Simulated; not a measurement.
# CsCdN3O6: turned molecular ions, part 2 of 3

The task, for CsCdN3O6: see how much the orientation of its molecular ions matters.

DFT PBE+D3(BJ), scalar-relativistic, plane waves, PAW.

### Step 5. More of the same log: one molecular ion turned at random, relaxed

Output, continued:

```text
relax step   9: F+E_penalty+E_count = -18475.56198232 eV  Δ(F+E_penalty+E_count) = +4.298e-3 eV  max|allowed force component| = 3.196e-1 eV/Å  Δτ_max = 0.0414 Å  P = -0.562 GPa  Ω = 168.120 Å³  energy of the carried Pulay correction = -2.663e-3 eV  (9 SCF iters, dr2 threshold 1.10e-6 eV, rejected (line search))
relax step  10: F+E_penalty+E_count = -18475.57256521 eV  Δ(F+E_penalty+E_count) = -6.285e-3 eV  max|allowed force component| = 5.450e-2 eV/Å  Δτ_max = 0.0199 Å  P = -0.121 GPa  Ω = 167.990 Å³  energy of the carried Pulay correction = -2.166e-3 eV  (10 SCF iters, accepted)
relax step  11: F+E_penalty+E_count = -18475.57539507 eV  Δ(F+E_penalty+E_count) = -2.830e-3 eV  max|allowed force component| = 6.325e-2 eV/Å  Δτ_max = 0.0477 Å  P = +0.083 GPa  Ω = 167.583 Å³  energy of the carried Pulay correction = -5.962e-4 eV  (8 SCF iters, dr2 threshold 1.86e-7 eV, accepted)
relax step  12: F+E_penalty+E_count = -18475.57717254 eV  Δ(F+E_penalty+E_count) = -1.777e-3 eV  max|allowed force component| = 3.944e-2 eV/Å  Δτ_max = 0.0280 Å  P = +0.006 GPa  Ω = 167.568 Å³  energy of the carried Pulay correction = -5.385e-4 eV  (7 SCF iters, dr2 threshold 2.50e-7 eV, accepted)
Initial wavefunctions: pseudopotential atomic-orbital guess (no wavefunctions were taken with the density)
iter 1 solved again at ethr=6.66e-8 eV; its pass at ethr=3.10e-3 eV (dr2=5.32e-5 eV) is discarded
SCF iter   1: F=—  HF=-18475.577704 eV  |F-HF|=—  |Δ(HF+E_count)|=         —  Δρ=7.62e-5  dr2=7.72e-7  ethr=6.66e-8  ⟨swp⟩=3.1  Hψ=41831  notcnv=0
preconditioner: auto → Resta (q_TF=auto, 2.412 Å⁻¹)  ε∞=3.7  [insulator: Δε(μ)=2.395 eV  Ē_g=14.848 eV  σ=0.100 eV  W_gap=1.00  n_scr=32 (ndim 8)  ℏωp=24.3 eV  f_vac=0.095  D(μ)=0.00/eV (n_scr^D=0)  ε∞_Penn≈3.7]
SCF iter   2: F=—  HF=-18475.577860 eV  |F-HF|=—  |Δ(HF+E_count)|=   1.56e-4  Δρ=3.89e-5  dr2=2.13e-7  ethr=9.65e-10  ⟨swp⟩=2.0  Hψ=9644  notcnv=0
SCF iter   3: F=—  HF=-18475.577889 eV  |F-HF|=—  |Δ(HF+E_count)|=   2.98e-5  Δρ=8.09e-6  dr2=9.56e-8  ethr=2.67e-10  ⟨swp⟩=2.0  Hψ=9744  notcnv=0
SCF iter   4: F=-18475.577889 eV  HF=-18475.577889 eV  |F-HF|=3.83e-9  |Δ(HF+E_count)|=   1.06e-8  Δρ=1.72e-6  dr2=4.28e-9  ethr=8.80e-12  ⟨swp⟩=6.4  Hψ=27437  notcnv=0
SCF 13 converged in 4 iterations: F = -18475.577889 eV  dr2 = 4.28e-9
relax step  13: F+E_penalty+E_count = -18475.57788937 eV  Δ(F+E_penalty+E_count) = -7.168e-4 eV  max|allowed force component| = 3.938e-2 eV/Å  Δτ_max = 0.0000 Å  P = +0.015 GPa  Ω = 167.568 Å³  stress off target by 9.51e-2 GPa  SCF on the basis re-selected at this cell (its energy is not comparable with the rows above)  (4 SCF iters)
basis re-selected at this cell: Δ(F+E_penalty+E_count) = -7.168e-4 eV, ΔP = +0.008 GPa vs the last step (what re-selecting the basis moved, of the pressure what is left beyond the Pulay correction that the steps carried, after the strain that the cell walked since its last selection, with what the two solves' SCF thresholds leave and, on support functions, any second-order correction that the steps lacked; it is no measure of the basis error at this ecutwfc). This SCF's stress stands 9.51e-2 GPa from its target on what of the cell is left free (relax.cell.stress_tol is 4.00e-1 GPa) and its largest allowed force component is 3.94e-2 eV/Å (relax.f_tol is 5.20e-2 eV/Å): within both
SCF converged after 4 iterations
Free energy (F): -18475.577889 eV
Harris-Foulkes:  -18475.577889 eV  (|F-HF|=3.83e-9)
Internal energy: -18475.577889 eV  (E = F + TS)
E sigma→0 (E₀):  -18475.577889 eV
Fermi energy:    5.646868 eV
--- Per-component energies (eV) ---
  E_band       = -848.347152
  E_kinetic    = 2077.623739
  E_local      = -8465.102973  (includes V_loc(G=0)·N_el)
  E_nonlocal   = 494.077394
  E_hartree    = 3503.346933
  E_xc         = -964.170975
  E_vxc        = -1128.416878  (∫ρ·V_xc dr)
  E_paw        = -10479.663104  (= ΣΔE_a)
  E_vpaw       = -833.237764  (= ΣTr[D̂ρ^β])
  E_aug_tail   = 0.014772  (compensation charges beyond the density's cutoff)
  E_ewald      = -4640.445022
  E_disp       = -1.258653  (pairwise vdW)
  E_smearing   = -0.000000  (= −TS)
  E_closure    = 0.000000  (closes the sum)
  Σ components = -18475.577889   (vs F -18475.577889, Δ=0.00e0)
--- Forces (eV/Å), atoms counted from 1 ---
  atom   1  Cs    -0.00088519     0.01641896     0.00503840
  atom   2  Cd    -0.00090024    -0.02904515    -0.00936125
  atom   3  N      0.01492498     0.03241663     0.01488500
  atom   4  N     -0.01811517    -0.00567596     0.03937652
  atom   5  N     -0.02656131     0.03568823    -0.02843665
  atom   6  O     -0.00185655    -0.00837697    -0.01809772
  atom   7  O      0.03149876     0.00856783    -0.00543494
  atom   8  O      0.02378958    -0.01709401     0.00217495
  atom   9  O     -0.00780155    -0.02333046    -0.00717665
  atom  10  O     -0.00348735     0.00180375    -0.02251377
  atom  11  O     -0.01058443    -0.01133131     0.02951926
  max |Σ_I F_I| component: 4.15e-5 eV/Å
--- Stress (GPa, compression-positive) ---
        0.063769       0.001736       0.006409
        0.001737      -0.079159      -0.049580
        0.006409      -0.049579       0.060172
  P = ⅓ Tr σ = 0.0149 GPa (0.149 kbar)
--- Band table (eV; the first three rows and the last of 112) ---
  k-point 0: bands = ["-96.4260", "-57.5223", "-57.5205", "-57.4985", "-20.2679", "-20.1496", "-20.1438", "-15.7290", "-15.7143", "-15.7085", "-15.2081", "-5.9571", "-5.9563", "-5.9195", "-3.1430", "-3.1390", "-3.0923", "-2.8544", "-2.8499", "-2.8427", "-2.5262", "-2.5215", "-2.4449", "-2.1561", "-2.1459", "-1.9080", "-1.8238", "-1.8165", "-1.5166", "-1.4933", "-1.4923", "1.4029", "1.8547", "1.9470", "1.9534", "3.0513", "3.0948", "3.0999", "4.4464", "4.4499", "7.0337", "7.0350", "7.0946", "9.2714", "10.8458", "11.3318", "11.3396", "12.6118", "12.6382", "12.8741", "13.1065"]
  k-point 1: bands = ["-96.4260", "-57.5223", "-57.5205", "-57.4985", "-20.2602", "-20.1522", "-20.1468", "-15.7329", "-15.7187", "-15.7131", "-15.1983", "-6.0132", "-5.9586", "-5.8814", "-3.2324", "-3.1347", "-3.0504", "-2.9602", "-2.8526", "-2.7709", "-2.5937", "-2.4948", "-2.3605", "-2.1596", "-2.0476", "-1.9318", "-1.8722", "-1.7467", "-1.5849", "-1.5177", "-1.4510", "1.5680", "1.8680", "1.9906", "2.0121", "3.0046", "3.0683", "3.0836", "4.2741", "4.4471", "6.9854", "7.0158", "7.0705", "9.1726", "10.9860", "11.4630", "11.4995", "12.4109", "12.5857", "12.8406", "13.0694"]
  k-point 2: bands = ["-96.4260", "-57.5223", "-57.5205", "-57.4985", "-20.2410", "-20.1671", "-20.1468", "-15.7520", "-15.7215", "-15.7153", "-15.1800", "-6.0876", "-5.9776", "-5.8249", "-3.3593", "-3.1774", "-3.0804", "-2.9861", "-2.8566", "-2.6954", "-2.5170", "-2.3952", "-2.2905", "-2.1750", "-2.0706", "-1.9545", "-1.8936", "-1.7692", "-1.6426", "-1.5479", "-1.3494", "1.8780", "2.0176", "2.0836", "2.1389", "2.8734", "3.0489", "3.0547", "3.8180", "4.4431", "6.8963", "6.9754", "7.0188", "8.9984", "11.1544", "11.7397", "12.0148", "12.1239", "12.5613", "12.8871", "13.0287"]
  k-point 111: bands = ["-96.4260", "-57.5223", "-57.5206", "-57.4985", "-20.1867", "-20.1761", "-20.1716", "-15.7417", "-15.7347", "-15.7320", "-15.2063", "-6.3403", "-5.7896", "-5.7847", "-3.4370", "-3.4333", "-3.3995", "-3.0818", "-3.0767", "-2.7391", "-2.3715", "-2.3018", "-2.2994", "-2.1955", "-2.1899", "-2.1602", "-1.5307", "-1.5027", "-1.5015", "-0.8379", "-0.8324", "1.4954", "2.1400", "2.1437", "2.4877", "2.6671", "2.6802", "3.6307", "3.6400", "3.7658", "6.8583", "7.0081", "7.0116", "7.9350", "11.6009", "11.6200", "11.7922", "13.3541", "13.3625", "13.5717", "13.5967"]
--- Relaxed structure (12 steps of the walk, 10 accepted, 1 SCFs on fresh bases) ---
  F+E_penalty+E_count = -18475.57788937 eV   max|allowed force component| = 3.938e-2 eV/Å   (the final SCF, on the basis selected at the relaxed cell)
  cell:  # Å, volume = 167.5675 Å³
    - [3.9045196280580976, 2.2360237711906925, 3.1786099024102]
    - [-3.907962751309685, 2.2386781255806167, 3.180969760307948]
    - [0.0005771767064811455, -4.496853806113466, 3.1955862837664966]
  atoms:
    - { symbol: Cs, position: [0.553969388574832, 0.5537234238606777, 0.5504192225588632] }
    - { symbol: Cd, position: [0.020284749953608114, 0.02063220981909452, 0.08214920451550042] }
    - { symbol: N, position: [0.04095936037643938, 0.0699315337174509, 0.6298081265576567] }
    - { symbol: N, position: [0.47278625052165396, 0.04033878096057414, 0.03340985219214443] }
    - { symbol: N, position: [0.07038057928590818, 0.4736887605780604, 0.06358923629315166] }
    - { symbol: O, position: [-0.1455444982847628, 0.06671732847618478, 0.49739421987023646] }
    - { symbol: O, position: [0.6031720048457807, 0.8528444286922761, 0.03842519825938001] }
    - { symbol: O, position: [0.06635693855614799, 0.5827225126132936, 0.8652904761091509] }
    - { symbol: O, position: [0.2404747694279279, 0.06725900906750304, 0.5228427234291019] }
    - { symbol: O, position: [0.5821512581667085, 0.238680114661863, 0.03670842942947489] }
    - { symbol: O, position: [0.06590919887575575, 0.6043618977530221, 0.2508633108853383] }
```

It took 7.7 min on 2 threads of Intel Xeon 6975P-C (Granite Rapids), shared host; peak memory 0.97 GiB.

Step by step:

```csv
step,energy from step 1 (eV/cell),largest force component (eV/Å),pressure (GPa),volume (Å³)
1,0.0000,1.4531,1.90,167.43
2,-0.2970,2.0511,-0.65,172.64
3,-0.4220,2.1240,-1.44,172.91
4,-0.5424,1.8480,-1.50,170.24
5,-0.6600,0.3684,0.24,166.82
6x,-0.6191,0.3953,-1.25,173.13
7,-0.6817,0.2409,-0.09,168.64
8,-0.6850,0.1789,-0.04,168.44
9x,-0.6807,0.3196,-0.56,168.12
10,-0.6913,0.0545,-0.12,167.99
11,-0.6942,0.0633,0.08,167.58
12,-0.6959,0.0394,0.01,167.57
13,-0.6966,0.0394,0.01,167.57
```

Step 1 is the start. Step 13 repeats the geometry before on a plane-wave basis chosen anew for that cell, so the energy can jump there without any move; the table keeps such jumps. 2 steps were tried and not accepted (marked x).

| input's cell | before | after | change |
| --- | --- | --- | --- |
| a (Å) | 5.512 | 5.509 | -0.0 % |
| b (Å) | 5.512 | 5.514 | +0.0 % |
| c (Å) | 5.512 | 5.517 | +0.1 % |
| α (°) | 90.32 | 89.82 | -0.50° |
| β (°) | 90.32 | 89.80 | -0.52° |
| γ (°) | 90.32 | 90.27 | -0.05° |
| volume (Å³/atom) | 15.22 | 15.23 | +0.1 % |

Largest move: O6, 0.69 Å, apart from the change of the cell.

[end of part 2 of 3]
